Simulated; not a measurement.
# GeH₂ (triplet): correlated methods under varied settings at angle H2–Ge1–H3 = 71.7°

What do other methods and options give for GeH₂ (triplet) at this geometry, and how long do they take?

Program: an electronic-structure code, Gaussian basis. Level of theory: the settings change from run to run. These are calculated values, not measurements.

15 further runs of the same task are left out: 2 for a mislabelled method, 9 that didn't finish, 4 set aside as unsound or not needed.

### Step 1. The geometry

The geometry derives from a PBE0/def2-TZVP stationary point (not a proven minimum). One angle is set to the value named; bond lengths are kept. No spin-orbit coupling is included. The filled d shell of Ge may be among the frozen orbitals whatever the setting's name suggests; the logs give the count.

3 atoms, charge 0, spin multiplicity 3.

Atoms are counted from 1 here; the program's logs count them from 0.

Bond lengths: Ge1–H2 1.541 Å, Ge1–H3 1.541 Å. Angles: H2–Ge1–H3 71.7°.

### Step 2. CASSCF(2,8)/cc-pVDZ

The input, in.yaml:

```yaml
crystal:
  periodic: [false, false, false]
  atoms:
    - {symbol: Ge, position_ang: [0.000000, -0.033717, 0.000000]}
    - {symbol: H, position_ang: [0.000000, 1.214968, -0.902238]}
    - {symbol: H, position_ang: [0.000000, 1.214968, 0.902238]}
basis:
  gaussian: {orbitals: cc-pVDZ}
magnetization: {spin_polarized: false, initial_magnetization: 2}
correlation: {active_space: {window: {electrons: 2, orbitals: 8}}}
scf: {lower_state_search: off}
```

Run with:

```bash
$ dft run in.yaml --threads 1 --pin off --events-out ev --progress --plain --max-ram 2393MiB
```

The log of the run:

```text
Functional definition: HF
  name "HF"
  cite "Fock, Z. Phys. 61, 126 (1930) doi:10.1007/BF01340294"
  parent pbe
  exchange = exact_x
  correlation = 0
these checks for a lower state are left out or cut short: stability, starts, cluster_reference, orbital_swaps, neighbouring_geometries, increment
414 factors; integrals over basis functions are off by at most 1.2e-3 eV
mean field evaluation 1: about -56500.4388 eV, gradient 7.5e0 eV
mean field evaluation 2: about -56500.4411 eV, gradient 7.5e0 eV
mean field evaluation 4: about -56501.0591 eV, gradient 1.0e0 eV
mean field evaluation 8: about -56501.0748 eV, gradient 1.8e-3 eV
mean field -56501.07483226 eV, -2076.3762022816 hartree, gradient 2.4e-6 eV, S^2 2.000000; 0 other end points of the search recorded, 0 dependent functions left out
reference -56501.07483226 eV, -2076.3762022816 hartree; 18, 16 occupied and 19, 21 virtual orbitals, 414 factors
state -56501.20376296 eV, -2076.3809403973 hartree
Total energy: -56501.20376296 eV, -2076.3809403973 hartree
Checks for a lower state left out: stability, starts, cluster_reference, orbital_swaps, neighbouring_geometries, increment
```

Run time: 0.87 s. Hardware: 1 thread of Intel Xeon Platinum 8488C, shared host.

From the report: 64 determinants; active occupations 1.00, 1.00, 0.00, 0.00, 0.00, 0.00, 0.00, 0.00.

### Step 3. CCSD on ROHF/def2-mTZVP

in.yaml: that of step 2 with these lines changed.

```diff
@@ -7,5 +7,4 @@
 basis:
-  gaussian: {orbitals: cc-pVDZ}
+  gaussian: {orbitals: def2-mTZVP, fitting: {mean_field: def2-universal-jkfit}}
 magnetization: {spin_polarized: false, initial_magnetization: 2}
-correlation: {active_space: {window: {electrons: 2, orbitals: 8}}}
-scf: {lower_state_search: off}
+correlation: {method: ccsd, electrons: valence}
```

Same command.

The log of the run, cut to the lines that bear on the results:

```text
Functional definition: HF
  name "HF"
  cite "Fock, Z. Phys. 61, 126 (1930) doi:10.1007/BF01340294"
  parent pbe
[...]
302 factors; integrals over basis functions are off by at most 6.4e-1 eV
[...]
mean field -56501.77476529 eV, -2076.4019243459 hartree, gradient 1.3e-6 eV, S^2 2.000000; 3 other end points of the search recorded, 0 dependent functions left out
[...]
determinant -56501.77476529 eV, -2076.4019243459 hartree, with singles and doubles -56507.12680284 eV, -2076.5986080981 hartree
determinant -56500.21182419 eV, -2076.3444873198 hartree, with singles and doubles -56505.95713099 eV, -2076.5556234505 hartree
9 core orbitals not correlated: weight in the atoms' cores, before any rotation towards them, 1.000 or more for the frozen orbitals, at most 0.000 for the correlated occupied ones
reference -56501.77476529 eV, -2076.4019243459 hartree; 9, 7 occupied and 24, 26 virtual orbitals, 302 factors
second order -4.92439665 eV of doubles, -0.04179383 eV of singles
cycle   1  -5.35179958 eV  change    2.4e-4 eV  update   6.6e-4
[...]
cycle   6  -5.35218333 eV  change   -4.8e-6 eV  update   4.7e-6
Total energy: -56507.12694862 eV, -2076.5986134554 hartree
```

Run time: 1.2 s. Hardware: 1 thread of Intel Xeon Platinum 8488C, shared host.

From the report: correlation -5.3522 eV; T1 0.018; largest double amplitude 0.07.

### Step 4. NEVPT2(4,6)/cc-pVDZ

The input, in.yaml:

```yaml
crystal:
  periodic: [false, false, false]
  atoms:
    - {symbol: Ge, position_ang: [0.000000, -0.033717, 0.000000]}
    - {symbol: H, position_ang: [0.000000, 1.214968, -0.902238]}
    - {symbol: H, position_ang: [0.000000, 1.214968, 0.902238]}
basis:
  gaussian: {orbitals: cc-pVDZ}
magnetization: {spin_polarized: false, initial_magnetization: 2}
correlation: {method: sc_nevpt2, electrons: outside_noble_gas, active_space: {window: {electrons: 4, orbitals: 6}}}
output: {forces: true}
```

Same command.

The log of the run, cut to the lines that bear on the results:

```text
Functional definition: HF
  name "HF"
  cite "Fock, Z. Phys. 61, 126 (1930) doi:10.1007/BF01340294"
  parent pbe
[...]
414 factors; integrals over basis functions are off by at most 1.2e-3 eV
[...]
mean field -56501.07483226 eV, -2076.3762022816 hartree, gradient 2.4e-6 eV, S^2 2.000000; 3 other end points of the search recorded, 0 dependent functions left out
reference -56501.07483226 eV, -2076.3762022816 hartree; 18, 16 occupied and 19, 21 virtual orbitals, 414 factors
state -56501.84263816 eV, -2076.4044186277 hartree
state -56501.84263816 eV, -2076.4044186277 hartree; corrected -56503.19921488 eV, -2076.4542719027 hartree
[...]
WARN: the results are in doubt because the forces break the atoms' symmetry
Total energy: -56503.19921488 eV, -2076.4542719027 hartree
Atom 0 at     0.000000    -0.033717     0.000000 Å, force    -0.000000     1.586366    -0.156102 eV/Å
Atom 1 at     0.000000     1.214968    -0.902238 Å, force     0.000000    -0.901204    -2.115773 eV/Å
Atom 2 at     0.000000     1.214968     0.902238 Å, force     0.000000    -0.685162     2.271875 eV/Å
Dipole moment:     0.000000    -0.188499     0.021494 e Å
In doubt: the forces break the atoms' symmetry
```

It took 2.7 s on 1 thread of Intel Xeon Platinum 8488C, shared host.

From the report: 112 determinants; active occupations 1.96, 1.00, 1.00, 0.03, 0.01, 0.00. Mind the lines of doubt at the end of the log.

### Step 5. MP2 on ROHF/def2-SVPD

The input, in.yaml:

```yaml
crystal:
  periodic: [false, false, false]
  atoms:
    - {symbol: Ge, position_ang: [0.000000, -0.033717, 0.000000]}
    - {symbol: H, position_ang: [0.000000, 1.214968, -0.902238]}
    - {symbol: H, position_ang: [0.000000, 1.214968, 0.902238]}
basis:
  gaussian: {orbitals: def2-SVPD}
magnetization: {spin_polarized: false, initial_magnetization: 2}
correlation: {method: mp2, electrons: outside_noble_gas}
output: {forces: true}
```

The command is unchanged.

The log of the run, cut to the lines that bear on the results:

```text
Functional definition: HF
  name "HF"
  cite "Fock, Z. Phys. 61, 126 (1930) doi:10.1007/BF01340294"
  parent pbe
[...]
527 factors; integrals over basis functions are off by at most 1.4e-3 eV
[...]
mean field -56494.81139451 eV, -2076.1460251897 hartree, gradient 1.4e-6 eV, S^2 2.000000; 3 other end points of the search recorded, 0 dependent functions left out
14 core orbitals not correlated: weight in the atoms' cores, before any rotation towards them, 1.000 or more for the frozen orbitals, at most 0.000 for the correlated occupied ones
reference -56494.81139451 eV, -2076.1460251897 hartree; 4, 2 occupied and 36, 38 virtual orbitals, 527 factors
second order -2.09248367 eV of doubles, -0.03202565 eV of singles
[...]
Total energy: -56496.93590383 eV, -2076.2240994670 hartree
Atom 0 at     0.000000    -0.033717     0.000000 Å, force    -0.000000     1.783329     0.000000 eV/Å
Atom 1 at     0.000000     1.214968    -0.902238 Å, force     0.000000    -0.891664    -2.094371 eV/Å
Atom 2 at     0.000000     1.214968     0.902238 Å, force     0.000000    -0.891664     2.094371 eV/Å
Dipole moment:    -0.000000    -0.203167     0.000000 e Å
```

Wall time 1.4 s (1 thread of Intel Xeon Platinum 8488C, shared host).

### Step 6. NEVPT4(SD)(2,4)/cc-pVDZ

in.yaml: that of step 5 with these lines changed.

```diff
@@ -7,5 +7,4 @@
 basis:
-  gaussian: {orbitals: def2-SVPD}
+  gaussian: {orbitals: cc-pVDZ, point_charges: [{charge: -1.00, position_ang: [3.267, 0.859, 0.605]}]}
 magnetization: {spin_polarized: false, initial_magnetization: 2}
-correlation: {method: mp2, electrons: outside_noble_gas}
-output: {forces: true}
+correlation: {method: fic_nevpt4_sd, electrons: outside_noble_gas, active_space: {window: {electrons: 2, orbitals: 4}}}
```

Same command.

The log of the run:

```text
Functional definition: HF
  name "HF"
  cite "Fock, Z. Phys. 61, 126 (1930) doi:10.1007/BF01340294"
  parent pbe
  exchange = exact_x
  correlation = 0
414 factors; integrals over basis functions are off by at most 1.2e-3 eV
mean field evaluation 1: about -56500.4904 eV, gradient 7.6e0 eV
mean field evaluation 2: about -56500.4928 eV, gradient 7.6e0 eV
mean field evaluation 4: about -56501.1245 eV, gradient 1.0e0 eV
mean field evaluation 8: about -56501.1410 eV, gradient 2.4e-3 eV
mean field evaluation 16: about -56501.1194 eV, gradient 1.1e0 eV
mean field -56501.14098098 eV, -2076.3786332022 hartree, gradient 3.9e-6 eV, S^2 2.000000; 1 other end points of the search recorded, 0 dependent functions left out
reference -56501.14098098 eV, -2076.3786332022 hartree; 18, 16 occupied and 19, 21 virtual orbitals, 414 factors
state -56501.22029700 eV, -2076.3815480119 hartree
state -56501.22029700 eV, -2076.3815480119 hartree; corrected -56503.75284690 eV, -2076.4746175045 hartree
Total energy: -56503.75284690 eV, -2076.4746175045 hartree
```

Run time: 0.9 s. Hardware: 1 thread of Intel Xeon Platinum 8488C, shared host.

From the report: 16 determinants; active occupations 1.00, 1.00, 0.00, 0.00.

### Step 7. BCCD(T) on ROHF/def2-TZVP

The input, in.yaml:

```yaml
crystal:
  periodic: [false, false, false]
  atoms:
    - {symbol: Ge, position_ang: [0.000000, -0.033717, 0.000000]}
    - {symbol: H, position_ang: [0.000000, 1.214968, -0.902238]}
    - {symbol: H, position_ang: [0.000000, 1.214968, 0.902238]}
basis:
  gaussian: {orbitals: def2-TZVP, fitting: {mean_field: def2-universal-jkfit}}
magnetization: {spin_polarized: false, initial_magnetization: 2}
correlation: {method: bccd_t, electrons: outside_noble_gas}
accuracy: high
output: {forces: true}
```

Same command.

The log of the run, cut to the lines that bear on the results:

```text
Functional definition: HF
  name "HF"
  cite "Fock, Z. Phys. 61, 126 (1930) doi:10.1007/BF01340294"
  parent pbe
[...]
302 factors; integrals over basis functions are off by at most 6.4e-1 eV
[...]
mean field -56501.96441232 eV, -2076.4088937458 hartree, gradient 1.8e-8 eV, S^2 2.000000; 3 other end points of the search recorded, 0 dependent functions left out
determinant -56501.96441232 eV, -2076.4088937458 hartree, with singles and doubles -56504.93781256 eV, -2076.5181641892 hartree
determinant -56500.45168372 eV, -2076.3533019950 hartree, with singles and doubles -56503.80562191 eV, -2076.4765569501 hartree
14 core orbitals not correlated: weight in the atoms' cores, before any rotation towards them, 1.000 or more for the frozen orbitals, at most 0.000 for the correlated occupied ones
reference -56501.96441232 eV, -2076.4088937458 hartree; 4, 2 occupied and 42, 44 virtual orbitals, 302 factors
second order -2.30595979 eV of doubles, -0.03459089 eV of singles
cycle   1  -2.93760110 eV  change   -1.7e-1 eV  update   1.8e-2
[...]
cycle  21  -2.94407984 eV  change  -8.2e-11 eV  update  5.0e-10
perturbative correction -0.08929728 eV, -0.0032816145 hartree
[...]
Total energy: -56504.99778944 eV, -2076.5203682989 hartree
Atom 0 at     0.000000    -0.033717     0.000000 Å, force     0.000000     1.373199    -0.000000 eV/Å
Atom 1 at     0.000000     1.214968    -0.902238 Å, force    -0.000000    -0.686599    -2.187950 eV/Å
Atom 2 at     0.000000     1.214968     0.902238 Å, force    -0.000000    -0.686599     2.187950 eV/Å
Dipole moment:     0.000000    -0.160431     0.000000 e Å
```

It took 4.4 s on 1 thread of Intel Xeon Platinum 8488C, shared host.

From the report: correlation -3.0334 eV; largest double amplitude 0.06.

### Step 8. CCSD on UHF/cc-pVDZ

The input, in.yaml:

```yaml
crystal:
  periodic: [false, false, false]
  atoms:
    - {symbol: Ge, position_ang: [0.000000, -0.033717, 0.000000]}
    - {symbol: H, position_ang: [0.000000, 1.214968, -0.902238]}
    - {symbol: H, position_ang: [0.000000, 1.214968, 0.902238]}
basis:
  gaussian: {orbitals: cc-pVDZ}
magnetization: {spin_polarized: true, initial_magnetization: 2}
correlation: {method: ccsd, electrons: all}
```

The command is unchanged.

The log of the run, cut to the lines that bear on the results:

```text
Functional definition: HF
  name "HF"
  cite "Fock, Z. Phys. 61, 126 (1930) doi:10.1007/BF01340294"
  parent pbe
[...]
414 factors; integrals over basis functions are off by at most 1.2e-3 eV
[...]
mean field -56501.13548638 eV, -2076.3784312792 hartree, gradient 7.0e-6 eV, S^2 2.006060; 3 other end points of the search recorded, 0 dependent functions left out
determinant -56501.13548638 eV, -2076.3784312792 hartree, with singles and doubles -56504.41121859 eV, -2076.4988122178 hartree
determinant -56499.81853245 eV, -2076.3300341152 hartree, with singles and doubles -56503.22246717 eV, -2076.4551264086 hartree
reference -56501.13548638 eV, -2076.3784312792 hartree; 18, 16 occupied and 19, 21 virtual orbitals, 414 factors
second order -2.70727173 eV of doubles, -0.00000000 eV of singles
cycle   1  -3.27588709 eV  change   -1.5e-4 eV  update   4.5e-4
[...]
cycle   4  -3.27608642 eV  change    1.1e-5 eV  update   3.3e-5
Total energy: -56504.41157280 eV, -2076.4988252347 hartree
```

Wall time 1.8 s (1 thread of Intel Xeon Platinum 8488C, shared host).

From the report: ⟨S²⟩ of the determinant 2.006 (pure triplet: 2.00); correlation -3.2761 eV; T1 0.008; largest double amplitude 0.06.

### Step 9. BCCD/def2-SVP

in.yaml: that of step 8 with these lines changed.

```diff
@@ -7,4 +7,7 @@
 basis:
-  gaussian: {orbitals: cc-pVDZ}
+  gaussian: {orbitals: def2-SVP}
 magnetization: {spin_polarized: true, initial_magnetization: 2}
-correlation: {method: ccsd, electrons: all}
+hamiltonian: {xc: {name: r2SCAN}}
+correlation: {method: bccd, electrons: outside_noble_gas}
+scf: {omitted_lower_state_checks: [cluster_reference]}
+output: {forces: true}
```

Launched as before.

The log of the run, cut to the lines that bear on the results:

```text
Functional definition: r2SCAN
  name "r2SCAN"
  cite "Furness, Kaplan, Ning, Perdew & Sun, J. Phys. Chem. Lett. 11, 8208 (2020) doi:10.1021/acs.jpclett.0c02405"
  cite "Furness, Kaplan, Ning, Perdew & Sun, J. Phys. Chem. Lett. 11, 9248 (2020) doi:10.1021/acs.jpclett.0c03077"
  parent r2scan
[...]
420 factors; integrals over basis functions are off by at most 1.6e-3 eV
[...]
mean field -56539.63456198 eV, -2077.7932462119 hartree, gradient 1.2e-6 eV, S^2 2.003827; 6 other end points of the search recorded, 0 dependent functions left out
14 core orbitals not correlated: weight in the atoms' cores, before any rotation towards them, 0.999 or more for the frozen orbitals, at most 0.000 for the correlated occupied ones
reference -56494.42390703 eV, -2076.1317852876 hartree; 4, 2 occupied and 24, 26 virtual orbitals, 420 factors
second order -2.12233212 eV of doubles, -0.13829173 eV of singles
cycle   1  -2.62717398 eV  change   -3.7e-1 eV  update   4.9e-2
[...]
cycle  13  -2.77423528 eV  change   -2.7e-7 eV  update   2.6e-7
[...]
Total energy: -56497.19814232 eV, -2076.2337365538 hartree
Atom 0 at     0.000000    -0.033717     0.000000 Å, force    -0.000000     1.512930    -0.000000 eV/Å
Atom 1 at     0.000000     1.214968    -0.902238 Å, force    -0.000000    -0.756465    -2.156753 eV/Å
Atom 2 at     0.000000     1.214968     0.902238 Å, force     0.000000    -0.756465     2.156753 eV/Å
Dipole moment:     0.000000    -0.182220     0.000000 e Å
Checks for a lower state left out: cluster_reference
```

It took 5 s on 1 thread of Intel Xeon Platinum 8488C, shared host.

From the report: ⟨S²⟩ of the determinant 2.004 (pure triplet: 2.00); correlation -2.7742 eV; largest double amplitude 0.07.

### Step 10. CISD/cc-pVDZ

The input, in.yaml:

```yaml
crystal:
  periodic: [false, false, false]
  atoms:
    - {symbol: Ge, position_ang: [0.000000, -0.033717, 0.000000]}
    - {symbol: H, position_ang: [0.000000, 1.214968, -0.902238]}
    - {symbol: H, position_ang: [0.000000, 1.214968, 0.902238]}
basis:
  gaussian: {orbitals: cc-pVDZ}
magnetization: {spin_polarized: false, initial_magnetization: 2}
hamiltonian: {pseudopotentials: {relativity: scalar}}
correlation: {active_space: {ras: {orbitals: [16, 2, 19], electrons: 34, max_holes: 2, max_particles: 2}, fixed_orbitals: true}}
```

Launched as before.

The log of the run:

```text
Functional definition: HF
  name "HF"
  cite "Fock, Z. Phys. 61, 126 (1930) doi:10.1007/BF01340294"
  parent pbe
  exchange = exact_x
  correlation = 0
414 factors; integrals over basis functions are off by at most 1.2e-3 eV
mean field evaluation 1: about -56966.1597 eV, gradient 7.4e0 eV
mean field evaluation 2: about -56966.1613 eV, gradient 7.4e0 eV
mean field evaluation 4: about -56966.7646 eV, gradient 1.0e0 eV
mean field evaluation 8: about -56966.7800 eV, gradient 2.0e-3 eV
mean field evaluation 16: about -56965.3768 eV, gradient 6.3e-5 eV
mean field evaluation 32: about -56966.0771 eV, gradient 2.5e0 eV
mean field -56966.78004779 eV, -2093.4905532858 hartree, gradient 2.1e-6 eV, S^2 2.000000; 3 other end points of the search recorded, 0 dependent functions left out
reference -56966.78004779 eV, -2093.4905532858 hartree; 18, 16 occupied and 19, 21 virtual orbitals, 414 factors
state -56970.00136016 eV, -2093.6089343321 hartree
Total energy: -56970.00136016 eV, -2093.6089343321 hartree
Relativity: scalar
```

Wall time 39 s (1 thread of Intel Xeon Platinum 8488C, shared host); peak memory 0.29 GiB.

From the report: 195,960 determinants.

### Step 11. All runs side by side

Where basis and cores are those of an earlier FCI/cc-pVDZ run (-56503.7726 eV), and the state is the same kind, the miss against it is given. † marks a result that the program doubts.

```tsv
level	correlated	functions	energy (eV)	from FCI (meV)	time
CASSCF(2,8)/cc-pVDZ		37	-56501.2038	2568.8	0.87 s
CCSD on ROHF/def2-mTZVP	valence	42	-56507.1269		1.2 s
NEVPT2(4,6)/cc-pVDZ †	outside noble gas	37	-56503.1992	573.3	2.7 s
MP2 on ROHF/def2-SVPD	outside noble gas	54	-56496.9359		1.4 s
NEVPT4(SD)(2,4)/cc-pVDZ (beside a point charge)	outside noble gas	37	-56503.7528		0.9 s
BCCD(T) on ROHF/def2-TZVP	outside noble gas	60	-56504.9978		4.4 s
CCSD on UHF/cc-pVDZ	all	37	-56504.4116		1.8 s
BCCD/def2-SVP (on r2SCAN orbitals)	outside noble gas	42	-56497.1981		5 s
CISD/cc-pVDZ (relativity set)	all	37	-56970.0014		39 s
```

### Step 12. Summary of results

```
quantity                                value
    runs                                    9
quickest          CASSCF(2,8)/cc-pVDZ, 0.87 s
 slowest  CISD/cc-pVDZ (relativity set), 39 s
```

In words: Total energies in different bases, with other cores or another treatment of relativity can't be set against each other. CISD/cc-pVDZ (relativity set) took 45 times as long as CASSCF(2,8)/cc-pVDZ; the jobs differ in more than the method. Hartree-Fock, CASSCF and CASCI lack dynamic correlation by design.
